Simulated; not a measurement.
# Migration of Li in TiO2, part 4 of 4

How high is the barrier in TiO2 when interstitial Li hops to an equivalent place? Supercell of 24 sites with charge +1; relaxed ends, then a climbing-image band.

DFT PBE, scalar-relativistic, plane waves, PAW.

**6. The band, a jump of 1.47 Å**

The first end is the relaxed cell above; the second is its image under a symmetry operation of the host.

Input file input.yaml:

```yaml
crystal:
  lattice:
    - [4.6433175447, -4.6433175447, 0.0]
    - [-4.6433175447, -4.6433175447, 0.0]
    - [0.0, 4.6433175447, -5.9277360028]
  atoms:
    - { symbol: Ti, position: [0.4946457028, 0.032237627, 0.0132647259] }
    - { symbol: Ti, position: [0.276532321, 0.7413188022, 0.5087122234] }
    - { symbol: Ti, position: [0.0185665583, 0.4811667892, 0.0132745558] }
    - { symbol: Ti, position: [0.7320984515, 0.2675106466, 0.5087079263] }
    - { symbol: Ti, position: [0.1075273311, 0.0984361429, 0.2411990749] }
    - { symbol: Ti, position: [0.8940691155, 0.8805403775, 0.7367119821] }
    - { symbol: Ti, position: [0.6336012964, 0.6428984112, 0.2412046999] }
    - { symbol: Ti, position: [0.3425687509, 0.3562916483, 0.7366998368] }
    - { symbol: O, position: [0.6198070371, 0.9314188182, 0.2443490333] }
    - { symbol: O, position: [0.3743907319, 0.6780350655, 0.7515474881] }
    - { symbol: O, position: [0.1313529499, 0.428117067, 0.2562385689] }
    - { symbol: O, position: [0.8789335707, 0.1799862478, 0.7475767643] }
    - { symbol: O, position: [0.0466950254, 0.2433780944, 0.493656984] }
    - { symbol: O, position: [0.8013198736, 1.0001423028, 0.9984525119] }
    - { symbol: O, position: [0.5621088772, 0.7549439745, 0.5058978038] }
    - { symbol: O, position: [0.3073593946, 0.4959574649, 1.0025093603] }
    - { symbol: O, position: [0.1950683214, 1.0066666923, 0.0025037839] }
    - { symbol: O, position: [0.9468811406, 0.7504107716, 0.4936633358] }
    - { symbol: O, position: [0.697044253, 0.4984372141, -0.0015519986] }
    - { symbol: O, position: [0.4437097106, 0.25106621, 0.5058863376] }
    - { symbol: O, position: [0.6248031281, 0.3282457351, 0.2562459458] }
    - { symbol: O, position: [0.3685628768, 0.0677123372, 0.7475729139] }
    - { symbol: O, position: [0.1244612418, 0.8130496986, 0.2443471605] }
    - { symbol: O, position: [0.8770762704, 0.5736339085, 0.7515490972] }
    - { symbol: Li, position: [0.6870085839, 0.6871116576, 0.8740924043] }
total_charge: 1
basis:
  ecutwfc: 420
  xc_grid: 2
kpoints:
  mp_grid: { grid: [3, 3, 3], shift: [0.0, 0.0, 0.0] }
hamiltonian:
  xc: pbe
scf:
  occupations: { method: gaussian, width: 0.02 }
output:
  forces: true
neb:
  images: 3
  f_tol: 0.05
  max_iterations: 70
  order_check: false
  final_atoms:
    - { symbol: Ti, position: [0.5179015485, -0.0175106466, -0.0087079263] }
    - { symbol: Ti, position: [0.2314334417, 0.7688332108, 0.4867254442] }
    - { symbol: Ti, position: [-0.026532321, 0.5086811978, -0.0087122234] }
    - { symbol: Ti, position: [0.7553542972, 0.217762373, 0.4867352741] }
    - { symbol: Ti, position: [0.1424726689, 0.1515638571, 0.2588009251] }
    - { symbol: Ti, position: [0.9074312491, 0.8937083517, 0.7633001632] }
    - { symbol: Ti, position: [0.6163987036, 0.6071015888, 0.2587953001] }
    - { symbol: Ti, position: [0.3559308845, 0.3694596225, 0.7632880179] }
    - { symbol: O, position: [0.6251968719, 0.9217542649, 0.2437540542] }
    - { symbol: O, position: [0.3729237296, 0.6763660915, 0.7484509028] }
    - { symbol: O, position: [0.1255387582, 0.4369503014, 0.2556528395] }
    - { symbol: O, position: [0.8814371232, 0.1822876628, 0.7524270861] }
    - { symbol: O, position: [0.0549316786, 0.2433333077, 0.4974962161] }
    - { symbol: O, position: [0.8062902894, 0.99893379, 0.9941136624] }
    - { symbol: O, position: [0.552955747, 0.7515627859, 0.5015519986] }
    - { symbol: O, position: [0.3031188594, 0.4995892284, 1.0063366642] }
    - { symbol: O, position: [0.2033049746, 1.0066219056, 0.006343016] }
    - { symbol: O, position: [0.9426406054, 0.7540425351, 0.4974906397] }
    - { symbol: O, position: [0.6878911228, 0.4950560255, -0.0058978038] }
    - { symbol: O, position: [0.4486801264, 0.2498576972, 0.5015474881] }
    - { symbol: O, position: [0.6301929629, 0.3185811818, 0.2556509667] }
    - { symbol: O, position: [0.3710664293, 0.0700137522, 0.7524232357] }
    - { symbol: O, position: [0.1186470501, 0.821882933, 0.2437614311] }
    - { symbol: O, position: [0.8756092681, 0.5719649345, 0.7484525119] }
    - { symbol: Li, position: [0.5629914161, 0.5628883424, 0.6259075957] }
```

The run is started by

```bash
> dft run input.yaml --threads 8 --pin off --max-ram 20480MiB --backend cpu --events-out ev --progress --plain --runs-dir out
```

Standard output, cut to the lines that bear on the results:

```text
Warning: neb: disabling space-group detection — the band's intermediate images generally break the endpoint symmetry, so no spatial operation reduces the k-mesh or symmetrises the density, except that a semilocal band can use its path's symmetry ahead of convergence; time reversal is [...]
Warning: RAYON_NUM_THREADS=8 ignored (pool sized by the plan → 8); use --threads N
[...]
Pseudopotentials: kind: paw
Pseudopotential: Ti, paw, valence charge 12, recommended cutoff 420 eV (normal), Ti.paw
Pseudopotential: O, paw, valence charge 6, recommended cutoff 420 eV (normal), O.paw
[...]
k-points: 14 of 27 (time reversal used)
[...]
SCF iter   1: F=—  HF=-29326.252704 eV  |F-HF|=—  |Δ(HF+E_count)|=         —  Δρ=9.68e-3  dr2=2.12e-1  ethr=1.77e-3  ⟨swp⟩=5.1  Hψ=6350  notcnv=0  defer=50
[...]
NSCF: frozen V_eff on 14 k-points
NEB image 4
[...]
NSCF: frozen V_eff on 14 k-points
NEB end point (image 0): max|allowed force component| = 3.036e-3 eV/Å (the criterion of neb.relax_end_points is 1.000e-2)
NEB end point (image 4): max|allowed force component| = 3.036e-3 eV/Å (the criterion of neb.relax_end_points is 1.000e-2)
NEB image 1
[...]
NEB image 2
[...]
SCF iter   7: F=—  HF=-29325.838241 eV  |F-HF|=—  |Δ(HF+E_count)|=   2.52e-4  Δρ=7.75e-5  dr2=2.09e-5  ethr=2.62e-8  ⟨swp⟩=2.0  Hψ=2447  notcnv=0  defer=267
```

**7. The output, continued: climbing-image band for the jump of Li by 1.47 Å**

Output, continued, cut to the lines that bear on the results:

```text
SCF iter   8: F=—  HF=-29325.838241 eV  |F-HF|=—  |Δ(HF+E_count)|=   3.00e-8  Δρ=2.74e-5  dr2=2.50e-6  ethr=1.08e-8  ⟨swp⟩=2.0  Hψ=2131  notcnv=0  defer=267
[...]
NEB image 3
[...]
NEB iter   1: max|band force component| = 1.095e0 eV/Å  barrier→ = 0.3621 eV  barrier← = 0.3621 eV  Δτ_max = 0.0399 Å  (53 SCF iters)
[...]
NEB iter   3: max|band force component| = 1.453e-1 eV/Å  barrier→ = 0.1020 eV  barrier← = 0.1020 eV  CI = image 2  Δτ_max = 0.0160 Å  (28 SCF iters)
[...]
NEB iter   4: max|band force component| = 1.164e-1 eV/Å  barrier→ = 0.0930 eV  barrier← = 0.0930 eV  CI = image 2  Δτ_max = 0.0188 Å  (25 SCF iters)
```

**8. More of the same log: climbing-image band for the jump of Li by 1.47 Å**

Output, continued, cut to the lines that bear on the results:

```text
NEB iter   5: max|band force component| = 1.033e-1 eV/Å  barrier→ = 0.0871 eV  barrier← = 0.0871 eV  CI = image 2  Δτ_max = 0.0157 Å  (24 SCF iters)
[...]
NEB iter  10: max|band force component| = 3.957e-2 eV/Å  barrier→ = 0.0779 eV  barrier← = 0.0779 eV  CI = image 2  Δτ_max = 0.0072 Å  (6 SCF iters)
[...]
    - { symbol: O, position: [0.6336978631687772, 0.3199683304694939, 0.24899144283361332] }
    - { symbol: O, position: [0.3754865241671358, 0.06962398260606611, 0.7500000489621257] }
    - { symbol: O, position: [0.1347063671734137, 0.820976973464858, 0.2510084986843218] }
    - { symbol: O, position: [0.89345133636787, 0.5667236310645383, 0.7500000122437459] }
    - { symbol: Li, position: [0.6249999716583041, 0.6249997783752232, 0.7499999759408061] }
```

Wall time 5 min (8 threads of AMD EPYC 7R43 (Zen 3), shared host); peak memory 2.6 GiB.

**9. What the band shows**

The 3 inner images lie between the fixed ends 0 and 4. Energy is taken from image 0, and the path length is the program's own coordinate along the band.

| image | path (Å) | energy (eV) | Li25 x y z (Å) | band force (eV/Å) |
| --- | --- | --- | --- | --- |
| 0 | 0.000 | 0.0000 | 0.00 -2.32 -5.18 | - |
| 1 | 0.494 | 0.0277 | 0.00 -2.32 -4.79 | 0.040 |
| 2* | 0.991 | 0.0772 | 0.00 -2.32 -4.45 | 0.016 |
| 3 | 1.487 | 0.0277 | 0.00 -2.32 -4.10 | 0.040 |
| 4 | 1.981 | 0.0000 | 0.00 -2.32 -3.71 | - |

The star marks the climbing image.

image, energy (eV) and a bar:
```
        0      0.000 
        1      0.028 ###########
        2      0.077 ##############################
        3      0.028 ###########
        4      0.000
```

How the highest energy settled:

| iteration | highest image above image 0 (eV) | largest band force (eV/Å) |
| --- | --- | --- |
| 1 | 0.3621 | 1.095 |
| 2 | 0.2195 | 0.695 |
| 3 | 0.1020 | 0.145 |
| 4 | 0.0930 | 0.116 |
| 5 | 0.0871 | 0.103 |
| 6 | 0.0817 | 0.057 |
| 7 | 0.0804 | 0.072 |
| 8 | 0.0795 | 0.040 |
| 9 | 0.0787 | 0.042 |
| 10 | 0.0779 | 0.040 |
| 11 | 0.0772 | 0.040 |

Positions of all images (Å):

```xyz
25
Lattice="4.643 -4.643 0.000 -4.643 -4.643 0.000 0.000 4.643 -5.928" Properties=species:S:1:pos:R:3 pbc="T T T" image=0 dE=0.0000
Ti    2.147   -2.385   -0.079
Ti   -2.158   -2.364   -3.016
Ti   -2.148   -2.259   -0.079
Ti    2.157   -2.279   -3.015
Ti    0.042    0.164   -1.430
Ti    0.063   -4.819   -4.367
Ti   -0.043   -4.807   -1.430
Ti   -0.064    0.176   -4.367
O    -1.447   -6.068   -1.448
O    -1.410   -1.397   -4.455
O    -1.378   -1.408   -1.519
O     3.245   -1.446   -4.431
O    -0.913    0.945   -2.926
O    -0.923   -3.729   -5.919
O    -0.895   -3.766   -2.999
O    -0.876    0.925   -5.943
O    -3.769   -5.568   -0.015
O     0.912   -5.589   -2.926
O     0.922   -5.558    0.009
O     0.895   -0.877   -2.999
O     1.377   -3.235   -1.519
O     1.397    1.445   -4.431
O    -3.197   -3.219   -1.448
O     1.409   -3.246   -4.455
Li    0.000   -2.322   -5.181
25
Lattice="4.643 -4.643 0.000 -4.643 -4.643 0.000 0.000 4.643 -5.928" Properties=species:S:1:pos:R:3 pbc="T T T" image=1 dE=0.0277
Ti    2.237   -2.374   -0.062
Ti   -2.170   -2.357   -2.988
Ti   -2.238   -2.269   -0.062
Ti    2.169   -2.286   -2.988
Ti    0.035    0.135   -1.431
Ti    0.068   -4.872   -4.390
Ti   -0.035   -4.778   -1.431
Ti   -0.068    0.228   -4.390
O    -1.470   -6.024   -1.479
O    -1.488   -1.349   -4.448
O    -1.427   -1.381   -1.492
O     3.229   -1.423   -4.444
O    -0.884    0.966   -2.915
O    -0.853   -3.667   -5.897
O    -0.844   -3.705   -3.033
O    -0.864    0.947   -5.961
O    -3.780   -5.590   -0.033
O     0.883   -5.609   -2.915
O     0.852   -5.619    0.031
O     0.844   -0.938   -3.033
O     1.426   -3.262   -1.492
O     1.414    1.422   -4.444
O    -3.174   -3.263   -1.479
O     1.487   -3.294   -4.448
Li    0.000   -2.322   -4.793
25
Lattice="4.643 -4.643 0.000 -4.643 -4.643 0.000 0.000 4.643 -5.928" Properties=species:S:1:pos:R:3 pbc="T T T" image=2 dE=0.0772
Ti    2.380   -2.349   -0.025
Ti   -2.263   -2.349   -2.938
Ti   -2.380   -2.294   -0.025
Ti    2.263   -2.294   -2.938
Ti    0.000    0.000   -1.482
Ti    0.047   -4.891   -4.446
Ti    0.000   -4.643   -1.482
Ti   -0.047    0.248   -4.446
O    -1.457   -6.015   -1.488
O    -1.517   -1.346   -4.446
O    -1.457   -1.371   -1.476
O     3.223   -1.416   -4.446
O    -0.870    0.959   -2.920
O    -0.827   -3.668   -5.871
O    -0.827   -3.668   -3.021
O    -0.870    0.959   -5.972
O    -3.773   -5.602   -0.044
O     0.870   -5.602   -2.920
O     0.827   -5.619    0.057
O     0.827   -0.976   -3.021
O     1.457   -3.272   -1.476
O     1.420    1.416   -4.446
O    -3.187   -3.272   -1.488
O     1.517   -3.298   -4.446
Li    0.000   -2.322   -4.446
25
Lattice="4.643 -4.643 0.000 -4.643 -4.643 0.000 0.000 4.643 -5.928" Properties=species:S:1:pos:R:3 pbc="T T T" image=3 dE=0.0277
Ti    2.474   -2.357    0.024
Ti   -2.406   -2.374   -2.901
Ti   -2.473   -2.286    0.024
Ti    2.406   -2.269   -2.901
Ti   -0.035   -0.135   -1.532
Ti    0.068   -4.871   -4.501
Ti    0.035   -4.508   -1.532
Ti   -0.068    0.228   -4.501
O    -1.426   -6.025   -1.472
O    -1.487   -1.349   -4.444
O    -1.469   -1.380   -1.485
O     3.229   -1.422   -4.448
O    -0.863    0.947   -2.931
O    -0.844   -3.705   -5.858
O    -0.852   -3.667   -2.995
O    -0.883    0.966   -5.977
O    -3.760   -5.609   -0.049
O     0.864   -5.590   -2.931
O     0.844   -5.581    0.069
O     0.853   -0.976   -2.995
O     1.470   -3.263   -1.485
O     1.415    1.423   -4.448
O    -3.216   -3.262   -1.472
O     1.488   -3.294   -4.444
Li    0.000   -2.322   -4.099
25
Lattice="4.643 -4.643 0.000 -4.643 -4.643 0.000 0.000 4.643 -5.928" Properties=species:S:1:pos:R:3 pbc="T T T" image=4 dE=0.0000
Ti    2.486   -2.364    0.052
Ti   -2.495   -2.385   -2.885
Ti   -2.485   -2.279    0.052
Ti    2.496   -2.258   -2.885
Ti   -0.042   -0.164   -1.534
Ti    0.064   -4.819   -4.525
Ti    0.043   -4.479   -1.534
Ti   -0.063    0.176   -4.525
O    -1.377   -6.051   -1.445
O    -1.409   -1.397   -4.437
O    -1.446   -1.425   -1.515
O     3.246   -1.445   -4.460
O    -0.875    0.925   -2.949
O    -0.895   -3.766   -5.893
O    -0.922   -3.728   -2.973
O    -0.912    0.946   -5.965
O    -3.730   -5.589   -0.038
O     0.876   -5.568   -2.949
O     0.895   -5.520    0.035
O     0.923   -0.915   -2.973
O     1.447   -3.218   -1.515
O     1.398    1.446   -4.460
O    -3.265   -3.235   -1.445
O     1.410   -3.246   -4.437
Li    0.000   -2.322   -3.710
```

**10. Outcome**

What follows sums up all 4 parts. Changes of volume or cell count from the first structure of part 1.

| quantity | value |
| --- | --- |
| relaxed cell | a = 4.643 Å, b = 4.643 Å, c = 2.964 Å, α = 90.00°, β = 90.00°, γ = 90.00° |
| space group (0.01 Å) | P4_2/mnm (No. 136) |
| volume | 10.65 Å³/atom |
| formation energy (elements from runs with the same settings, not shown) | -3.02 eV/atom |
| barrier forwards | 0.077 eV |
| barrier backwards | 0.077 eV |
| second end relative to first | 0.000 eV |
| highest image | 2 of 0 to 4, climbing |
| band iterations | 11 |
| neighbours of Li at the start; at the top | 4 O at 1.84 Å, 4 Ti at 2.63 Å; 2 O at 1.80 Å, 4 O at 2.13 Å, 2 Ti at 2.57 Å |

**Reading.** The relaxed volume is 2.1 % larger than at the start. Measured lattice constant a of TiO2: 4.592 Å (300 K; powder; quoted in “Phonon quarticity induced by changes in phonon-tracked hybridization during lattice expansion and its stabilization of rutile TiO2”, 2015, arxiv:1502.04667). This calculation gives 4.643 Å (+1.1 %). 3 values of this kind are on record in papers (4.592 to 4.594 Å); this one was drawn at random among those near their median. Measured lattice constant c of TiO2: 2.958 Å (300 K; powder; quoted in “Phonon quarticity induced by changes in phonon-tracked hybridization during lattice expansion and its stabilization of rutile TiO2”, 2015, arxiv:1502.04667). This calculation gives 2.964 Å (+0.2 %). 2 values of this kind are on record in papers (2.958 to 2.959 Å); this one was drawn at random among those near their median. That is the cell relaxed with PBE, without thermal expansion or zero-point motion. The top lies 0.077 eV above the first end, or 3.0 kT at room temperature. Both ends agree in energy to 1 meV. The input switches the test of curvatures off, so the top was not shown to be a first-order saddle. The small cell leaves errors of about a tenth of an eV.
